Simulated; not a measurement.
# LiNbO2: rattled cells

The task, for LiNbO2: compute energies and forces of randomly disturbed cells.

Method: DFT LDA, scalar-relativistic, plane waves, PAW.

2 further runs of the same task are left out: 2 that didn't finish.

## Step 1: The structure to begin with

The structure is hexagonal, space group P6_3/mmc (No. 194). Conventional cell: a = 2.921 Å, b = 2.921 Å, c = 10.459 Å, α = 90.00°, β = 90.00°, γ = 120.00°. Around Li (site symmetry -3m) lie 6 O at 2.16 Å. Nb (site symmetry -6m2) has 6 O at 2.11 Å as nearest neighbours. Around O (site symmetry 3m) lie 3 Nb at 2.11 Å and 3 Li at 2.16 Å.

Coordinates:

```
Li Nb O
1.0
     2.92100    0.00000    0.00000
    -1.46050    2.52966    0.00000
     0.00000    0.00000   10.45900
Li Nb O
2 2 4
Direct
  0.00000 0.00000 0.00000
  0.00000 0.00000 0.50000
  0.33333 0.66667 0.75000
  0.66667 0.33333 0.25000
  0.33333 0.66667 0.12850
  0.66667 0.33333 0.62850
  0.33333 0.66667 0.37150
  0.66667 0.33333 0.87150
```

No relaxation comes first: the listed cell is the starting point.

## Step 2: The reference cell

The reference gives a free energy of -11519.6798 eV, pressure -5.72 GPa, largest force 0.719 eV/Å and gap on the mesh 1.58 eV. It was computed beforehand with the settings of the runs below.

## Step 3: The scan: rattled cells

All atoms are moved at random with no net shift, in some cells together with a random strain.

## Step 4: rms move = 0.210 Å

Contents of input.yaml:

```yaml
crystal:
  lattice:
    - [2.9396353642, -0.0101203247, 0.0257366978]
    - [-1.4785821403, 2.4954896405, -0.0333402112]
    - [0.0921534168, -0.0846418875, 10.577439097]
  atoms:
    - { symbol: Li, position: [-0.0502338891, -0.061442007, 0.0035676513] }
    - { symbol: Li, position: [0.0253330327, 0.1005701339, 0.4996720849] }
    - { symbol: Nb, position: [0.2989813633, 0.6087299799, 0.7633490348] }
    - { symbol: Nb, position: [0.6830281397, 0.3043063946, 0.2418049106] }
    - { symbol: O, position: [0.2735096777, 0.6526898319, 0.1034111426] }
    - { symbol: O, position: [0.6946762028, 0.3628054272, 0.61587444] }
    - { symbol: O, position: [0.361790691, 0.6983751286, 0.3888854045] }
    - { symbol: O, position: [0.712914782, 0.3339651108, 0.8834353313] }
basis:
  ecutwfc: 420
kpoints:
  mp_grid: { grid: [12, 12, 4] }
hamiltonian:
  xc: lda
scf:
  occupations: { method: gaussian, width: 0.05 }
output:
  forces: true
  stress: true
  eigenvalues: true
```

On the command line:

```console
dft run input.yaml --threads 2 --pin off --max-ram 5120MiB --backend cpu --events-out ev --progress --plain --runs-dir out
```

The log of the run (excerpt; [...] marks lines left out):

```text
Warning: RAYON_NUM_THREADS=2 ignored (pool sized by the plan → 2); use --threads N
[...]
Pseudopotentials: kind: paw
Pseudopotential: Li, paw, valence charge 3, recommended cutoff 420 eV (normal), Li.paw
Pseudopotential: Nb, paw, valence charge 13, recommended cutoff 420 eV (normal), Nb.paw
Pseudopotential: O, paw, valence charge 6, recommended cutoff 420 eV (normal), O.paw
Functional definition: SPW92
[...]
Crystal: 8 atoms, lattice volume = 77.425 Å³
Basis set: ecut = 420 eV, 1511 PW (Γ)
Bands: 36, of which v1, the nominal top of the filled ones, is band 28 counted from 1 (27 counted from 0)
Symmetry: 1 space group operations
Space group: P1 (ITA 1), of the structure as read, at distance tolerance 4.3e-5 Å
k-points: 292 of 576 (time reversal used)
[...]
SCF iter   1: F=—  HF=-11517.787050 eV  |F-HF|=—  |Δ(HF+E_count)|=         —  Δρ=2.20e-2  dr2=4.60e-1  ethr=1.77e-3  ⟨swp⟩=6.8  Hψ=47853  notcnv=0
[...]
SCF iter   8: F=-11517.666698 eV  HF=-11517.666698 eV  |F-HF|=1.37e-8  |Δ(HF+E_count)|=   6.21e-8  Δρ=4.28e-6  dr2=2.09e-8  ethr=1.79e-10  ⟨swp⟩=6.8  Hψ=36905  notcnv=0
[...]
SCF converged after 8 iterations
Free energy (F): -11517.666698 eV
[...]
E sigma→0 (E₀):  -11517.666639 eV
Entropy (-TS):   -0.000118 eV (-0.015 meV/atom)
Fermi energy:    12.680149 eV
[...]
--- Forces (eV/Å), atoms counted from 1 ---
  atom   1  Li    -0.11976267     0.21584109    -0.32288065
  atom   2  Li     0.19435521    -0.35566450     0.44209514
  atom   3  Nb     1.78727819     2.17879371    -4.77802073
  atom   4  Nb    -1.39495460     0.59704107     2.05989487
  atom   5  O      1.50217806    -0.17673550     2.49194582
  atom   6  O     -0.14420927    -0.74980208     3.53524897
  atom   7  O      0.06877510    -0.34891232    -4.14822623
  atom   8  O     -1.89364235    -1.36055389     0.71993208
[...]
--- Stress (GPa, compression-positive) ---
      -11.980256       0.640675      -8.110295
        0.640674      -6.942248      -1.549995
       -8.110295      -1.549995     -25.548471
  P = ⅓ Tr σ = -14.8237 GPa (-148.237 kbar)
--- Band table (eV; the first three rows and the last of 292) ---
[...]
```

It took 39 s on 2 threads of Arm Neoverse V1, shared host; peak memory 0.74 GiB.

## Step 5: rms move = 0.178 Å

Contents of input.yaml:

```yaml
crystal:
  lattice:
    - [2.9431027541, -0.1472171868, -0.0544188567]
    - [-1.5990452006, 2.6334069285, -0.0899363909]
    - [-0.19485342, -0.4843449561, 10.9948304026]
  atoms:
    - { symbol: Li, position: [0.0012183975, 0.0432605204, 0.0201437647] }
    - { symbol: Li, position: [-0.0245667917, 0.0344046312, 0.4860957586] }
    - { symbol: Nb, position: [0.3644113844, 0.6214194914, 0.7442065443] }
    - { symbol: Nb, position: [0.6280557261, 0.296220806, 0.2572892297] }
    - { symbol: O, position: [0.3226860346, 0.6793351586, 0.1394726897] }
    - { symbol: O, position: [0.6513753216, 0.3305337026, 0.6246940449] }
    - { symbol: O, position: [0.3460965424, 0.6072983028, 0.3623135588] }
    - { symbol: O, position: [0.710723385, 0.387527387, 0.8657844092] }
basis:
  ecutwfc: 420
kpoints:
  mp_grid: { grid: [12, 12, 4] }
hamiltonian:
  xc: lda
scf:
  occupations: { method: gaussian, width: 0.05 }
output:
  forces: true
  stress: true
  eigenvalues: true
```

On the command line:

```console
dft run input.yaml --threads 2 --pin off --max-ram 5120MiB --backend cpu --events-out ev --progress --plain --runs-dir out
```

The log of the run (excerpt; [...] marks lines left out):

```text
Warning: RAYON_NUM_THREADS=2 ignored (pool sized by the plan → 2); use --threads N
[...]
[... 5 set-up lines as earlier in the session ...]
[...]
Crystal: 8 atoms, lattice volume = 82.425 Å³
Basis set: ecut = 420 eV, 1609 PW (Γ)
Bands: 36, of which v1, the nominal top of the filled ones, is band 28 counted from 1 (27 counted from 0)
[... 1 set-up line as earlier in the session ...]
Space group: P1 (ITA 1), of the structure as read, at distance tolerance 4.4e-5 Å
k-points: 292 of 576 (time reversal used)
[...]
SCF converged after 8 iterations
Free energy (F): -11517.647417 eV
[...]
E sigma→0 (E₀):  -11517.647344 eV
Entropy (-TS):   -0.000145 eV (-0.018 meV/atom)
Fermi energy:    12.652443 eV
[...]
--- Forces (eV/Å), atoms counted from 1 ---
  atom   1  Li    -0.08190194    -0.16253870    -0.79677294
  atom   2  Li     0.03806803     0.12338321     0.97781970
  atom   3  Nb    -2.02185305     2.23965144     1.04259022
  atom   4  Nb     1.82726814     0.54049648    -2.01831035
  atom   5  O     -0.18975637    -2.42841098    -1.24197880
  atom   6  O      0.93601113    -1.46538285    -0.88093215
  atom   7  O     -1.45824643     1.89829542     3.00192613
  atom   8  O      0.95040511    -0.74548873    -0.08434999
[...]
--- Stress (GPa, compression-positive) ---
       -4.220201      10.259895      -2.305673
       10.259895      -5.472570      12.789908
       -2.305673      12.789908      -3.659117
  P = ⅓ Tr σ = -4.4506 GPa (-44.506 kbar)
--- Band table (eV; the first three rows and the last of 292) ---
[...]
```

It took 42 s on 2 threads of Arm Neoverse V1, shared host; peak memory 0.81 GiB.

## Step 6: A further run, with the input changed

Changes to input.yaml since step 5:

```diff
@@ -16,2 +16,3 @@
   ecutwfc: 420
+  ecutrho_ratio: 1
 kpoints:
@@ -22,5 +23,6 @@
   occupations: { method: gaussian, width: 0.05 }
+  max_iter: 100
 output:
   forces: true
+  eigenvalues: true
   stress: true
-  eigenvalues: true
```

On the command line:

```console
dft run input.yaml --threads 2 --pin off --max-ram 5120MiB --backend cpu --events-out ev --progress --plain --runs-dir out
```

The log of the run (excerpt; [...] marks lines left out):

```text
Warning: basis.ecutrho_ratio = 1 (ecutrho = 420 eV) is below the records' recommended 1680 eV
settings of this run that can trade accuracy for cost: basis.ecutrho_ratio < 4. Do not mix this run's numbers with those of runs without the same settings; the input reference describes each key
Warning: RAYON_NUM_THREADS=2 ignored (pool sized by the plan → 2); use --threads N
[...]
[... 5 set-up lines as earlier in the session ...]
[...]
Crystal: 8 atoms, lattice volume = 82.425 Å³
Basis set: ecut = 420 eV, 1609 PW (Γ)
Bands: 36, of which v1, the nominal top of the filled ones, is band 28 counted from 1 (27 counted from 0)
[... 1 set-up line as earlier in the session ...]
[...]
Free energy (F): -11518.424202 eV
[...]
E sigma→0 (E₀):  -11518.424132 eV
Entropy (-TS):   -0.000139 eV (-0.017 meV/atom)
Fermi energy:    12.663170 eV
[...]
--- Forces (eV/Å), atoms counted from 1 ---
  atom   1  Li    -0.07457038    -0.16413764    -0.79171813
  atom   2  Li     0.03004893     0.12817797     0.99938555
  atom   3  Nb    -2.06390588     2.25890995     1.03894260
  atom   4  Nb     1.83374615     0.54352995    -2.02368461
  atom   5  O     -0.10391685    -2.40559221    -1.20088828
  atom   6  O      0.92111536    -1.52713271    -0.89323864
  atom   7  O     -1.51482800     1.91534307     2.99589867
  atom   8  O      0.97230822    -0.74916134    -0.12423308
[...]
--- Stress (GPa, compression-positive) ---
       -5.312199      10.427703      -2.067991
       10.427703      -6.693511      12.759615
       -2.067991      12.759615      -4.444462
  P = ⅓ Tr σ = -5.4834 GPa (-54.834 kbar)
--- Band table (eV; the first three rows and the last of 292) ---
[...]
settings of this run that can trade accuracy for cost: basis.ecutrho_ratio < 4. Do not mix this run's numbers with those of runs without the same settings; the input reference describes each key
```

It took 41 s on 2 threads of Arm Neoverse V1, shared host; peak memory 0.77 GiB.

## Step 7: A look at that input

This run ends as converged, with warnings (cutoff below recommended). Its log warns: «basis.ecutrho_ratio = 1 (ecutrho = 420 eV) is below the records' recommended 1680 eV»

The suspect setting: basis.ecutrho_ratio is 1. The density grid can't hold the products of the orbitals.

The way back: delete basis.ecutrho_ratio (the default then holds).

| run | ending | energy change | pressure (GPa) | gap (eV) | force (eV/Å) | cycles | time |
| --- | --- | --- | --- | --- | --- | --- | --- |
| step 5 | converged | 0 | -4.5 | 0.12 | 3.84 | 8 | 42 s |
| altered | converged | -97.1 meV/atom | -5.5 | 0.13 | 3.87 | 10 | 41 s |


## Step 8: Point rms move = 0.422 Å

Contents of input.yaml:

```yaml
crystal:
  lattice:
    - [2.9487925661, 0.1351986238, -0.1075154456]
    - [-1.3573108403, 2.3840337223, 0.2894897]
    - [-0.3849722971, 0.9746450608, 10.2268081088]
  atoms:
    - { symbol: Li, position: [-0.1298423286, 0.0332510558, 0.0009830997] }
    - { symbol: Li, position: [0.1004051836, 0.0194045311, 0.5210732944] }
    - { symbol: Nb, position: [0.3808528414, 0.7990447951, 0.7464135907] }
    - { symbol: Nb, position: [0.7854212946, 0.5122506016, 0.2221991737] }
    - { symbol: O, position: [0.4298537064, 0.550931749, 0.1310067665] }
    - { symbol: O, position: [0.7337736387, 0.3642884925, 0.6323362461] }
    - { symbol: O, position: [0.1971836934, 0.5522539452, 0.3799416016] }
    - { symbol: O, position: [0.5023519705, 0.1685748297, 0.8660462274] }
basis:
  ecutwfc: 420
kpoints:
  mp_grid: { grid: [12, 12, 4] }
hamiltonian:
  xc: lda
scf:
  occupations: { method: gaussian, width: 0.05 }
output:
  forces: true
  stress: true
  eigenvalues: true
```

On the command line:

```console
dft run input.yaml --threads 2 --pin off --max-ram 5120MiB --backend cpu --events-out ev --progress --plain --runs-dir out
```

The log of the run (excerpt; [...] marks lines left out):

```text
Warning: RAYON_NUM_THREADS=2 ignored (pool sized by the plan → 2); use --threads N
[...]
[... 5 set-up lines as earlier in the session ...]
[...]
Crystal: 8 atoms, lattice volume = 72.968 Å³
Basis set: ecut = 420 eV, 1415 PW (Γ)
Bands: 36, of which v1, the nominal top of the filled ones, is band 28 counted from 1 (27 counted from 0)
[... 1 set-up line as earlier in the session ...]
Space group: P1 (ITA 1), of the structure as read, at distance tolerance 4.2e-5 Å
k-points: 292 of 576 (time reversal used)
[...]
SCF converged after 10 iterations
Free energy (F): -11502.993178 eV
[...]
E sigma→0 (E₀):  -11502.991321 eV
Entropy (-TS):   -0.003713 eV (-0.464 meV/atom)
Fermi energy:    15.050733 eV
[...]
--- Forces (eV/Å), atoms counted from 1 ---
  atom   1  Li     0.57377881     0.70726452    -1.61352773
  atom   2  Li    -0.20318294     0.19829080    -2.08945454
  atom   3  Nb    -0.17527481   -14.11965295    -2.86172687
  atom   4  Nb    31.37195671    -0.12931925    29.77225178
  atom   5  O    -33.15227104    -1.28602631   -28.79087075
  atom   6  O      0.27214226     7.13080911    -6.00620263
  atom   7  O      1.49855400     1.02413503     0.95971593
  atom   8  O     -0.18578993     6.47445562    10.62976593
[...]
--- Stress (GPa, compression-positive) ---
      101.499303       1.440253      72.856922
        1.440252      68.134457      -0.269951
       72.856921      -0.269950     114.512403
  P = ⅓ Tr σ = 94.7154 GPa (947.154 kbar)
--- Band table (eV; the first three rows and the last of 292) ---
[...]
```

Run time: 43 s. Hardware: 2 threads of Arm Neoverse V1, shared host; peak memory 0.73 GiB.

## Step 9: Point rms move = 0.487 Å

Contents of input.yaml:

```yaml
crystal:
  lattice:
    - [2.9209999115, 0.0, 0.0]
    - [-1.4604999557, 2.5296601278, 0.0]
    - [0.0, 0.0, 10.459]
  atoms:
    - { symbol: Li, position: [0.1122165915, -0.0995602559, 0.0566012355] }
    - { symbol: Li, position: [-0.0058109181, 0.029716438, 0.5359705404] }
    - { symbol: Nb, position: [0.3916230599, 0.7190571801, 0.7355633566] }
    - { symbol: Nb, position: [0.5631574058, 0.347538421, 0.2496172709] }
    - { symbol: O, position: [0.4417642816, 0.7332765749, 0.136411173] }
    - { symbol: O, position: [0.5328034891, 0.2639765138, 0.5613268315] }
    - { symbol: O, position: [0.3045295107, 0.6163548659, 0.3923753475] }
    - { symbol: O, position: [0.6597165794, 0.3896402623, 0.8321342446] }
basis:
  ecutwfc: 420
kpoints:
  mp_grid: { grid: [12, 12, 4] }
hamiltonian:
  xc: lda
scf:
  occupations: { method: gaussian, width: 0.05 }
output:
  forces: true
  stress: true
  eigenvalues: true
```

On the command line:

```console
dft run input.yaml --threads 2 --pin off --max-ram 5120MiB --backend cpu --events-out ev --progress --plain --runs-dir out
```

The log of the run (excerpt; [...] marks lines left out):

```text
[...]
SCF converged after 9 iterations
Free energy (F): -11511.044130 eV
[...]
E sigma→0 (E₀):  -11511.043516 eV
Entropy (-TS):   -0.001228 eV (-0.153 meV/atom)
Fermi energy:    13.181096 eV
[...]
--- Forces (eV/Å), atoms counted from 1 ---
  atom   1  Li    -2.94770548     1.00448382    -3.52880263
  atom   2  Li    -6.25517194    -3.40467979    -3.72374212
  atom   3  Nb    -3.87282510     0.38534122    -7.43726632
  atom   4  Nb     5.50048965    -0.70895163    11.11195865
  atom   5  O     -1.66536217    -0.38630491    -4.70027214
  atom   6  O      7.09957670     3.90744702     7.66324664
  atom   7  O     -1.08328715     0.10426843    -4.66591526
  atom   8  O      3.22427015    -0.90160956     5.28074834
[...]
--- Stress (GPa, compression-positive) ---
       42.383814      -2.421228      22.169190
       -2.421228      21.956253      -5.209821
       22.169191      -5.209820      17.608795
  P = ⅓ Tr σ = 27.3163 GPa (273.163 kbar)
--- Band table (eV; the first three rows and the last of 292) ---
[...]
```

Run time: 44 s. Hardware: 2 threads of Arm Neoverse V1, shared host; peak memory 0.73 GiB.

## Step 10: A run with other settings

Changes to input.yaml since step 9:

```diff
@@ -17,3 +17,3 @@
 kpoints:
-  mp_grid: { grid: [12, 12, 4] }
+  mp_grid: { grid: [1, 1, 1] }
 hamiltonian:
@@ -22,5 +22,6 @@
   occupations: { method: gaussian, width: 0.05 }
+  max_iter: 75
 output:
   forces: true
+  eigenvalues: true
   stress: true
-  eigenvalues: true
```

On the command line:

```console
dft run input.yaml --threads 2 --pin off --max-ram 5120MiB --backend cpu --events-out ev --progress --plain --runs-dir out
```

The log of the run (excerpt; [...] marks lines left out):

```text
Warning: RAYON_NUM_THREADS=2 ignored (pool sized by the plan → 2); use --threads N
[...]
[... 5 set-up lines as earlier in the session ...]
[...]
Crystal: 8 atoms, lattice volume = 77.283 Å³
Basis set: ecut = 420 eV, 1499 PW (Γ)
Bands: 36, of which v1, the nominal top of the filled ones, is band 28 counted from 1 (27 counted from 0)
[... 2 set-up lines as earlier in the session ...]
k-points: 1
[...]
SCF iter   1: F=—  HF=-11501.484736 eV  |F-HF|=—  |Δ(HF+E_count)|=         —  Δρ=1.14e-1  dr2=6.42e1  ethr=1.77e-3  ⟨swp⟩=6.0  Hψ=142  notcnv=0
[...]
SCF iter  21: F=-11498.954861 eV  HF=-11498.954862 eV  |F-HF|=8.00e-8  |Δ(HF+E_count)|=   1.19e-8  Δρ=6.07e-6  dr2=8.69e-8  ethr=1.79e-10  ⟨swp⟩=3.0  Hψ=109  notcnv=0
[...]
SCF converged after 21 iterations
Free energy (F): -11498.954861 eV
[...]
E sigma→0 (E₀):  -11498.941349 eV
Entropy (-TS):   -0.027024 eV (-3.378 meV/atom)
Fermi energy:    13.227776 eV
[...]
--- Forces (eV/Å), atoms counted from 1 ---
  atom   1  Li    -3.20269063     0.34898627    -2.19885365
  atom   2  Li    -4.56317605    -1.52251232    -0.49140538
  atom   3  Nb     0.52860335     0.42151594     2.89376906
  atom   4  Nb    -1.61118792    -0.87540489     2.97064259
  atom   5  O      4.66160393     1.77208391     5.44830863
  atom   6  O      4.48912502     1.48366771     3.28923999
  atom   7  O     -0.04093635    -1.04735593    -7.33195702
  atom   8  O     -0.26131719    -0.58100489    -4.57985217
[...]
--- Stress (GPa, compression-positive) ---
      127.104092       5.492932       5.353143
        5.492935      72.796229     -10.108594
        5.353152     -10.108597     -19.739617
  P = ⅓ Tr σ = 60.0536 GPa (600.536 kbar)
--- Band table (eV) ---
[...]
```

It took 0.71 s on 2 threads of Arm Neoverse V1, shared host; peak memory 0.24 GiB.

## Step 11: Can this result be trusted?

The run converged and reported no error. It gives a pressure of 60 GPa, far from the sound run.

The suspect setting: kpoints.mp_grid.grid is [1, 1, 1]. One k-point can't sample the Brillouin zone of so small a cell.

The way back: set kpoints.mp_grid.grid to [12, 12, 4].

| run | ending | energy change | pressure (GPa) | gap (eV) | force (eV/Å) | cycles | time |
| --- | --- | --- | --- | --- | --- | --- | --- |
| step 9 | converged | 0 | 27.3 | 0.00 | 12.42 | 9 | 44 s |
| altered | converged | +1.51 eV/atom | 60.1 | 0.09 | 7.41 | 21 | 0.71 s |

Changing the k-point mesh moves the energy by +1.51 eV/atom, and the pressure goes from 27.3 to 60.1 GPa, the mesh shows a spacing of 0.09 eV at the Fermi level, which on a coarse mesh need not be a gap and the largest force goes from 12.42 to 7.41 eV/Å. Sampling errors of the energy have no fixed sign. A gap read on a mesh depends on which points the mesh holds, and a coarse mesh shifts the density too. Cost: 21 SCF cycles against 9, 0.71 s against 44 s.

(Part 1 of 2 ends here.)
